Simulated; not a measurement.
# Hf2Ni: other elements on the same sites, part 3 of 3

The structure type of Hf2Ni is kept and its elements are changed: Hf → Ir. Wanted are volume, gap and formation energy of each.

DFT PBEsol, scalar-relativistic, plane waves, PAW. The steps go on from the part before.

**5. Full relaxation (NiIr2)**

Input file input.yaml:

```yaml
crystal:
  lattice:
    - [-3.0032908563, 3.0032908563, 2.1786676536]
    - [3.0032908563, -3.0032908563, 2.1786676536]
    - [3.0032908563, 3.0032908563, -2.1786676536]
  atoms:
    - { symbol: Ir, position: [0.6483219809, 0.1483219809, 0.7966439618] }
    - { symbol: Ir, position: [0.1483219809, 0.3516780191, 0.5] }
    - { symbol: Ir, position: [0.3516780191, 0.8516780191, 0.2033560382] }
    - { symbol: Ir, position: [0.8516780191, 0.6483219809, 0.5] }
    - { symbol: Ni, position: [0.25, 0.25, 0.0] }
    - { symbol: Ni, position: [0.75, 0.75, 0.0] }
basis:
  ecutwfc: 420
kpoints:
  mp_grid: { grid: [10, 10, 10] }
hamiltonian:
  xc: pbesol
scf:
  occupations: { method: gaussian, width: 0.1 }
output:
  forces: true
  stress: true
  eigenvalues: true
relax:
  adjacent_minimum: "off"
  f_tol: 0.01
  max_steps: 60
  cell: { stress_tol: 0.1 }
```

On the command line:

```
$ dft run input.yaml --threads 1 --pin off --max-ram 2560MiB --backend cpu --events-out ev --progress --plain --runs-dir out
```

The program printed:

```text
Warning: RAYON_NUM_THREADS=1 ignored (pool sized by the plan → 1); use --threads N
Engine: dft, x86_64-unknown-linux-gnu
Pseudopotentials: kind: paw
Pseudopotential: Ir, paw, valence charge 17, recommended cutoff 420 eV (normal), Ir.paw
Pseudopotential: Ni, paw, valence charge 18, recommended cutoff 420 eV (normal), Ni.paw
Functional definition: PBEsol
  exchange = pbesol_x
  correlation = pbesol_c
Crystal: 6 atoms, lattice volume = 78.604 Å³
Basis set: ecut = 420 eV, 1527 PW (Γ), exchange–correlation on 64×64×64 points (8 copies of the dense FFT grid, shifted against one another)
Bands: 63, of which v1, the nominal top of the filled ones, is band 52 counted from 1 (51 counted from 0)
Symmetry: 16 space group operations
Space group: I4/mcm (ITA 140), of the structure as read, at distance tolerance 4.3e-5 Å
k-points: 102 of 1000
Non-local potential: Ir, projectors of the file, l = 0: 3, l = 1: 2, l = 2: 2, l = 3: 1
Non-local potential: Ni, projectors of the file, l = 0: 3, l = 1: 2, l = 2: 3, l = 3: 1
PAW form: soft (Blöchl's): semilocal exchange-correlation on the pseudo side does not see the compensation charge
PAW frozen core: Ir, regenerated for the run's functional, and the local potential with it (the file was generated under x = pbe(κ = 0.804, μ = 0.2195149727645171), c = pbe(β = 0.06672455060314922))
PAW frozen core: Ni, regenerated for the run's functional, and the local potential with it (the file was generated under x = pbe(κ = 0.804, μ = 0.2195149727645171), c = pbe(β = 0.06672455060314922))
PAW one-centre angular grid: Ir, 590 points (default); XC on 64 Gauss nodes
PAW one-centre angular grid: Ni, 590 points (default); XC on 64 Gauss nodes
Initial density: superposition of atomic densities (neutral atoms: chi_scale 0, normalization atom), corrected by the library's trained network
Initial wavefunctions: pseudopotential atomic-orbital guess
Functional: x = pbesol(κ = 0.804, μ = 0.12345679012345678), c = pbesol(β = 0.046)
SCF iter   1: F=—  HF=-58804.178301 eV  |F-HF|=—  |Δ(HF+E_count)|=         —  Δρ=2.25e-2  dr2=5.12e-1  ethr=1.77e-3  ⟨swp⟩=5.6  Hψ=20808  notcnv=0  defer=99
preconditioner: auto → Kerker (q_TF=auto, 2.859 Å⁻¹)  [metal: Δε(μ)=0.002 eV  Ē_g=7.293 eV  σ=0.100 eV  W_gap=0.01  n_scr=32 (ndim 8)  ℏωp=31.3 eV  f_vac=0.000  D(μ)=8.13/eV (n_scr^D=98)]
SCF iter   2: F=—  HF=-58804.148755 eV  |F-HF|=—  |Δ(HF+E_count)|=   2.95e-2  Δρ=1.09e-2  dr2=1.40e-1  ethr=4.93e-4  ⟨swp⟩=1.0  Hψ=7446  notcnv=0  defer=106
SCF iter   3: F=—  HF=-58804.136719 eV  |F-HF|=—  |Δ(HF+E_count)|=   1.20e-2  Δρ=1.50e-3  dr2=2.91e-3  ethr=1.35e-4  ⟨swp⟩=1.2  Hψ=6164  notcnv=0  defer=106
SCF iter   4: F=—  HF=-58804.136596 eV  |F-HF|=—  |Δ(HF+E_count)|=   1.23e-4  Δρ=8.03e-4  dr2=2.76e-4  ethr=2.80e-6  ⟨swp⟩=2.4  Hψ=9277  notcnv=0  defer=106
SCF iter   5: F=—  HF=-58804.136545 eV  |F-HF|=—  |Δ(HF+E_count)|=   5.10e-5  Δρ=1.67e-4  dr2=3.76e-5  ethr=2.65e-7  ⟨swp⟩=2.0  Hψ=8948  notcnv=0  defer=106
SCF iter   6: F=—  HF=-58804.136546 eV  |F-HF|=—  |Δ(HF+E_count)|=   6.14e-7  Δρ=5.69e-5  dr2=5.01e-6  ethr=3.61e-8  ⟨swp⟩=1.0  Hψ=6150  notcnv=0  defer=106
SCF iter   7: F=-58804.136545 eV  HF=-58804.136545 eV  |F-HF|=2.64e-8  |Δ(HF+E_count)|=   4.88e-7  Δρ=6.20e-6  dr2=2.31e-8  ethr=9.62e-11  ⟨swp⟩=8.4  Hψ=29904  notcnv=0
SCF 1 converged in 7 iterations: F = -58804.136545 eV  dr2 = 2.31e-8
relax step   1: F+E_penalty+E_count = -58804.13654511 eV  Δ(F+E_penalty+E_count) = +0.000e0 eV  max|allowed force component| = 1.135e-3 eV/Å  Δτ_max = 0.0000 Å  P = -0.165 GPa  Ω = 78.604 Å³  (7 SCF iters, dr2 threshold 1.00e-7 eV, accepted)
Crystal: 6 atoms, lattice volume = 78.544 Å³
Initial density: handed on by an earlier stage of this run
Initial wavefunctions: those handed on with the density
iter 1 solved again at ethr=1.91e-7 eV; its pass at ethr=3.10e-3 eV (dr2=1.99e-4 eV) is discarded
SCF iter   1: F=—  HF=-58804.136604 eV  |F-HF|=—  |Δ(HF+E_count)|=         —  Δρ=4.51e-4  dr2=2.00e-4  ethr=1.91e-7  ⟨swp⟩=1.5  Hψ=19278  notcnv=0
preconditioner: auto → Kerker (q_TF=auto, 2.859 Å⁻¹)  [metal: Δε(μ)=0.001 eV  Ē_g=7.266 eV  σ=0.100 eV  W_gap=0.00  n_scr=32 (ndim 8)  ℏωp=31.4 eV  f_vac=0.000  D(μ)=8.54/eV (n_scr^D=114)]
SCF iter   2: F=—  HF=-58804.136602 eV  |F-HF|=—  |Δ(HF+E_count)|=   1.34e-6  Δρ=1.80e-4  dr2=4.45e-5  ethr=1.91e-7  ⟨swp⟩=1.0  Hψ=6426  notcnv=0
SCF iter   3: F=—  HF=-58804.136589 eV  |F-HF|=—  |Δ(HF+E_count)|=   1.31e-5  Δρ=5.44e-5  dr2=4.30e-6  ethr=4.28e-8  ⟨swp⟩=1.0  Hψ=6426  notcnv=0
iter 4 did not close the SCF: its close was put off for the readings that it lacked (scf_convergence_deferred on its scf_iter line)
SCF iter   4: F=-58804.136589 eV  HF=-58804.136589 eV  |F-HF|=5.14e-8  |Δ(HF+E_count)|=   3.18e-7  Δρ=1.15e-5  dr2=8.87e-8  ethr=4.14e-9  ⟨swp⟩=1.0  Hψ=6426  notcnv=0
iter 5 did not close the SCF: its close was put off for the readings that it lacked (scf_convergence_deferred on its scf_iter line)
SCF iter   5: F=-58804.136589 eV  HF=-58804.136589 eV  |F-HF|=2.75e-9  |Δ(HF+E_count)|=   2.30e-8  Δρ=2.33e-6  dr2=4.28e-9  ethr=8.53e-11  ⟨swp⟩=2.0  Hψ=10009  notcnv=0
SCF iter   6: F=-58804.136589 eV  HF=-58804.136589 eV  |F-HF|=2.47e-10  |Δ(HF+E_count)|=  8.73e-11  Δρ=6.73e-7  dr2=3.66e-10  ethr=4.12e-12  ⟨swp⟩=1.7  Hψ=19071  notcnv=0
SCF 2 converged in 6 iterations: F = -58804.136589 eV  dr2 = 3.66e-10
relax step   2: F+E_penalty+E_count = -58804.13658900 eV  Δ(F+E_penalty+E_count) = -4.389e-5 eV  max|allowed force component| = 2.144e-3 eV/Å  Δτ_max = 0.0000 Å  P = +0.078 GPa  Ω = 78.544 Å³  energy of the carried Pulay correction = +2.472e-5 eV  (6 SCF iters, dr2 threshold 1.21e-7 eV, accepted)
Initial wavefunctions: pseudopotential atomic-orbital guess (no wavefunctions were taken with the density)
iter 1 solved again at ethr=1.29e-7 eV; its pass at ethr=3.10e-3 eV (dr2=1.34e-4 eV) is discarded
SCF iter   1: F=—  HF=-58804.136552 eV  |F-HF|=—  |Δ(HF+E_count)|=         —  Δρ=3.35e-6  dr2=2.30e-9  ethr=1.29e-7  ⟨swp⟩=3.0  Hψ=38330  notcnv=0
eigensolver tolerance schedule: the retry pair's looser diagonalisation over-reported the residual by 58112.74 of it (diagonalisation noise at an unbounded share of the residual, at the tolerance the schedule requests for it); recorded, not acted on — ethr = c·dr2/N_el stays at c = 1.0e-1
preconditioner: auto → Kerker (q_TF=auto, 2.859 Å⁻¹)  [metal: Δε(μ)=0.001 eV  Ē_g=7.269 eV  σ=0.100 eV  W_gap=0.01  n_scr=32 (ndim 8)  ℏωp=31.4 eV  f_vac=0.000  D(μ)=8.56/eV (n_scr^D=118)]
SCF iter   2: F=—  HF=-58804.136557 eV  |F-HF|=—  |Δ(HF+E_count)|=   4.86e-6  Δρ=1.41e-6  dr2=4.53e-10  ethr=2.21e-12  ⟨swp⟩=3.1  Hψ=17187  notcnv=0
iter 3 did not close the SCF: its close was put off for the readings that it lacked (scf_convergence_deferred on its scf_iter line)
SCF iter   3: F=-58804.136557 eV  HF=-58804.136557 eV  |F-HF|=1.46e-11  |Δ(HF+E_count)|=  2.91e-11  Δρ=6.50e-7  dr2=1.13e-10  ethr=1.00e-12  ⟨swp⟩=1.0  Hψ=6426  notcnv=0
iter 4 did not close the SCF: its close was put off for the readings that it lacked (scf_convergence_deferred on its scf_iter line)
SCF iter   4: F=-58804.136557 eV  HF=-58804.136557 eV  |F-HF|=2.91e-11  |Δ(HF+E_count)|=  1.46e-11  Δρ=2.87e-7  dr2=6.18e-11  ethr=1.00e-12  ⟨swp⟩=1.0  Hψ=6426  notcnv=0
iter 5 did not close the SCF: its close was put off for the readings that it lacked (scf_convergence_deferred on its scf_iter line)
SCF iter   5: F=-58804.136557 eV  HF=-58804.136557 eV  |F-HF|=2.18e-11  |Δ(HF+E_count)|=  2.91e-11  Δρ=2.94e-8  dr2=4.30e-13  ethr=1.00e-12  ⟨swp⟩=1.0  Hψ=6426  notcnv=0
iter 6 did not close the SCF: its close was put off for the readings that it lacked (scf_convergence_deferred on its scf_iter line)
SCF iter   6: F=-58804.136557 eV  HF=-58804.136557 eV  |F-HF|=7.28e-12  |Δ(HF+E_count)|=  1.46e-11  Δρ=1.14e-8  dr2=5.63e-14  ethr=1.00e-12  ⟨swp⟩=1.0  Hψ=6426  notcnv=0
SCF iter   7: F=-58804.136557 eV  HF=-58804.136557 eV  |F-HF|=1.46e-11  |Δ(HF+E_count)|=  1.46e-11  Δρ=2.85e-9  dr2=3.81e-15  ethr=1.00e-12  ⟨swp⟩=2.0  Hψ=13587  notcnv=0
SCF 3 converged in 7 iterations: F = -58804.136557 eV  dr2 = 3.81e-15
relax step   3: F+E_penalty+E_count = -58804.13655693 eV  Δ(F+E_penalty+E_count) = +3.206e-5 eV  max|allowed force component| = 2.144e-3 eV/Å  Δτ_max = 0.0000 Å  P = +0.079 GPa  Ω = 78.544 Å³  stress off target by 9.61e-2 GPa  SCF on the basis re-selected at this cell (its energy is not comparable with the rows above)  (7 SCF iters)
basis re-selected at this cell: Δ(F+E_penalty+E_count) = +3.206e-5 eV, ΔP = +0.001 GPa vs the last step (what re-selecting the basis moved, of the pressure what is left beyond the Pulay correction that the steps carried, after the strain that the cell walked since its last selection, with what the two solves' SCF thresholds leave and, on support functions, any second-order correction that the steps lacked; it is no measure of the basis error at this ecutwfc). This SCF's stress stands 9.61e-2 GPa from its target on what of the cell is left free (relax.cell.stress_tol is 1.00e-1 GPa) and its largest allowed force component is 2.14e-3 eV/Å (relax.f_tol is 1.00e-2 eV/Å): within both
SCF converged after 7 iterations
Free energy (F): -58804.136557 eV
Harris-Foulkes:  -58804.136557 eV  (|F-HF|=1.46e-11)
Internal energy: -58804.093781 eV  (E = F + TS)
E sigma→0 (E₀):  -58804.115169 eV
Entropy (-TS):   -0.042776 eV (-7.129 meV/atom)
Fermi energy:    23.444132 eV
--- Per-component energies (eV) ---
  E_band       = -868.180880
  E_kinetic    = 3058.605307
  E_local      = -11872.819347  (includes V_loc(G=0)·N_el)
  E_nonlocal   = 1577.411340
  E_hartree    = 4883.388757
  E_xc         = -1235.067111
  E_vxc        = -1417.604400  (∫ρ·V_xc dr)
  E_paw        = -39542.572298  (= ΣΔE_a)
  E_vpaw       = -1980.552547  (= ΣTr[D̂ρ^β])
  E_aug_tail   = 0.001251  (compensation charges beyond the density's cutoff)
  E_ewald      = -15674.497396
  E_core_change = 1.455717  (= ΣΔE_core)
  E_smearing   = -0.042776  (= −TS)
  E_closure    = 0.000000  (closes the sum)
  Σ components = -58804.136557   (vs F -58804.136557, Δ=0.00e0)
--- Forces (eV/Å), atoms counted from 1 ---
  atom   1  Ir     0.00214446     0.00214446     0.00000000
  atom   2  Ir    -0.00214446     0.00214446     0.00000000
  atom   3  Ir    -0.00214446    -0.00214446     0.00000000
  atom   4  Ir     0.00214446    -0.00214446     0.00000000
  atom   5  Ni    -0.00000000    -0.00000000     0.00000000
  atom   6  Ni    -0.00000000    -0.00000000     0.00000000
  max |Σ_I F_I| component: 1.39e-17 eV/Å
--- Stress (GPa, compression-positive) ---
        0.096145       0.000000       0.000000
        0.000000       0.096145       0.000000
        0.000000       0.000000       0.043227
  P = ⅓ Tr σ = 0.0785 GPa (0.785 kbar)
--- Band table (eV; the first three rows and the last of 102) ---
  k-point 0: bands = ["-79.8242", "-79.7645", "-69.2623", "-69.2329", "-69.2022", "-69.2022", "-40.6393", "-40.3522", "-40.3522", "-40.3015", "-40.3015", "-40.1785", "-26.4597", "-26.3781", "-26.1547", "-26.1366", "-26.1366", "-26.0444", "-26.0444", "-25.9869", "-25.9036", "-25.8563", "-25.8563", "-25.8401", "12.8720", "16.9850", "17.2161", "17.4329", "17.4329", "17.9960", "18.2745", "19.0320", "19.0320", "19.4069", "19.7809", "19.7809", "19.8515", "19.8947", "19.8947", "20.4420", "20.4420", "20.4515", "20.6252", "20.7220", "21.4435", "21.4638", "21.6836", "21.7589", "22.7217", "22.7217", "23.5351", "23.5351", "23.7145", "23.8783", "24.0976", "27.3318", "27.3318", "27.4726", "27.7969", "28.3557", "31.4054", "31.4054", "31.5102"]
  k-point 1: bands = ["-79.8241", "-79.7645", "-69.2617", "-69.2326", "-69.2032", "-69.2022", "-40.6393", "-40.3522", "-40.3520", "-40.3015", "-40.3014", "-40.1785", "-26.4577", "-26.3724", "-26.1884", "-26.1368", "-26.0995", "-26.0435", "-26.0429", "-25.9884", "-25.9032", "-25.8663", "-25.8562", "-25.8434", "12.9840", "16.9730", "17.0451", "17.4910", "17.6026", "17.9240", "18.0882", "18.8646", "19.0143", "19.4232", "19.6985", "19.7603", "19.8600", "19.8969", "20.0947", "20.1036", "20.3019", "20.7706", "20.8304", "20.8345", "21.4940", "21.6032", "21.6453", "21.7302", "22.6829", "22.7017", "23.4951", "23.5911", "23.7256", "23.9182", "24.0903", "26.3367", "27.0772", "27.6604", "28.0279", "29.1224", "30.8861", "31.4412", "31.6864"]
  k-point 2: bands = ["-79.8241", "-79.7645", "-69.2600", "-69.2316", "-69.2059", "-69.2022", "-40.6392", "-40.3523", "-40.3517", "-40.3015", "-40.3013", "-40.1785", "-26.4535", "-26.3549", "-26.2237", "-26.1373", "-26.0539", "-26.0405", "-26.0391", "-25.9930", "-25.9019", "-25.8938", "-25.8560", "-25.8532", "13.3120", "16.7086", "17.2210", "17.4064", "17.6194", "17.7679", "17.9552", "18.6099", "18.6943", "19.4906", "19.5124", "19.7614", "19.7866", "19.9576", "19.9776", "20.2339", "20.3409", "20.8932", "21.1127", "21.2346", "21.3761", "21.5584", "21.9172", "21.9435", "22.5961", "22.6558", "23.3780", "23.6797", "23.7462", "24.0286", "24.0617", "25.2851", "26.8651", "27.7615", "27.9072", "29.9277", "30.2318", "31.5294", "31.7200"]
  k-point 101: bands = ["-79.8241", "-79.7645", "-69.2438", "-69.2203", "-69.2179", "-69.2179", "-40.6385", "-40.3512", "-40.3512", "-40.3011", "-40.3011", "-40.1785", "-26.4010", "-26.3473", "-26.2296", "-26.0661", "-26.0198", "-25.9986", "-25.9986", "-25.9797", "-25.9797", "-25.9508", "-25.9508", "-25.8929", "16.5315", "16.5474", "16.5474", "16.8770", "16.9751", "17.0549", "18.2906", "18.7212", "18.7212", "18.7824", "18.7973", "19.0363", "19.0363", "19.0480", "19.8653", "20.1971", "21.0338", "21.0470", "21.0470", "21.3435", "22.5315", "22.5315", "22.5994", "22.9344", "22.9344", "23.1852", "23.5631", "23.6854", "23.8659", "23.8659", "23.9751", "23.9751", "24.1435", "24.1475", "25.5588", "28.1211", "34.3842", "34.6420", "35.2559"]
--- Relaxed structure (2 steps of the walk, 2 accepted, 1 SCFs on fresh bases) ---
  F+E_penalty+E_count = -58804.13655693 eV   max|allowed force component| = 2.144e-3 eV/Å   (the final SCF, on the basis selected at the relaxed cell)
  cell:  # Å, volume = 78.5443 Å³
    - [-3.002642853820776, 3.002642853820776, 2.177946172545066]
    - [3.002642853820776, -3.002642853820776, 2.177946172545066]
    - [3.002642853820776, 3.002642853820776, -2.177946172545066]
  atoms:
    - { symbol: Ir, position: [0.6483264682256494, 0.14832646822564935, 0.7966529364512985] }
    - { symbol: Ir, position: [0.14832646822564927, 0.35167353177435073, 0.5] }
    - { symbol: Ir, position: [0.3516735317743507, 0.8516735317743507, 0.20334706354870144] }
    - { symbol: Ir, position: [0.8516735317743507, 0.6483264682256493, 0.5] }
    - { symbol: Ni, position: [0.25, 0.25, 1.880232912900502e-22] }
    - { symbol: Ni, position: [0.75, 0.75, 1.8802329129003364e-22] }
```

It took 53 s on 1 thread of Oxide Virtual Turin-like (Zen 5), shared host; peak memory 0.68 GiB.

Step by step:

```csv
step,energy from step 1 (eV/cell),largest force component (eV/Å),pressure (GPa),volume (Å³)
1,0.0000,0.0011,-0.16,78.60
2,0.0000,0.0021,0.08,78.54
3,0.0000,0.0021,0.08,78.54
```

Step 1 is the start. Step 3 repeats the geometry before it on a plane-wave basis chosen anew for that cell, so its energy need not be comparable with the rows above.

Lengths and angles in the start's conventional setting:

|  | before | after | change |
| --- | --- | --- | --- |
| a (Å) | 6.007 | 6.005 | 0.0 % |
| b (Å) | 6.007 | 6.005 | 0.0 % |
| c (Å) | 4.357 | 4.356 | 0.0 % |
| volume (Å³/atom) | 13.10 | 13.09 | -0.1 % |
| shortest distance (Å) | 2.179 | 2.178 | 0.0 % |
| space group (0.01 Å) | I4/mcm | I4/mcm | same |

The run keeps the 16 symmetry operations of the start, so it could not have lowered the symmetry.

**6. The crystals compared**

Lengths are those of the vectors of the cell that was run:

| swap | formula | volume (Å³/atom) | a (Å) | b (Å) | c (Å) | gap (eV) | space group | ΔH_f (eV/atom) |
| --- | --- | --- | --- | --- | --- | --- | --- | --- |
| none | Hf2Ni | 17.27 | 5.173 | 5.173 | 5.173 | metal | I4/mcm (140) | -0.349 |
| Hf → Ir | NiIr2 | 13.09 | 4.772 | 4.772 | 4.772 | metal | I4/mcm (140) | 0.330 |

Lengths are those of the computed cell. Formation energies count from the elements' standard states in the same functional (gases as molecules), at zero temperature and without zero-point motion.

**7. Summary of results**

This closing draws on all 3 parts.

| quantity | value |
| --- | --- |
| Hf → Ir (NiIr2) | 13.09 Å³/atom, gap none (metal), ΔH_f +0.33 eV/atom |

What this shows: The volume per atom moves by -24.2 % with Hf → Ir. Both are metals at this level. Hf2Ni has the lowest formation energy in this structure (-0.35 eV/atom). NiIr2 lies above the elements, so it would not form from them in this structure. A negative value alone does not show stability: other structures and competing compounds were not computed. Starting moments were lost in some runs. Spin-orbit coupling is left out for Hf, Ir. A spin-polarised run here lost its starting moments, which speaks against magnetism, though one start doesn't rule it out.
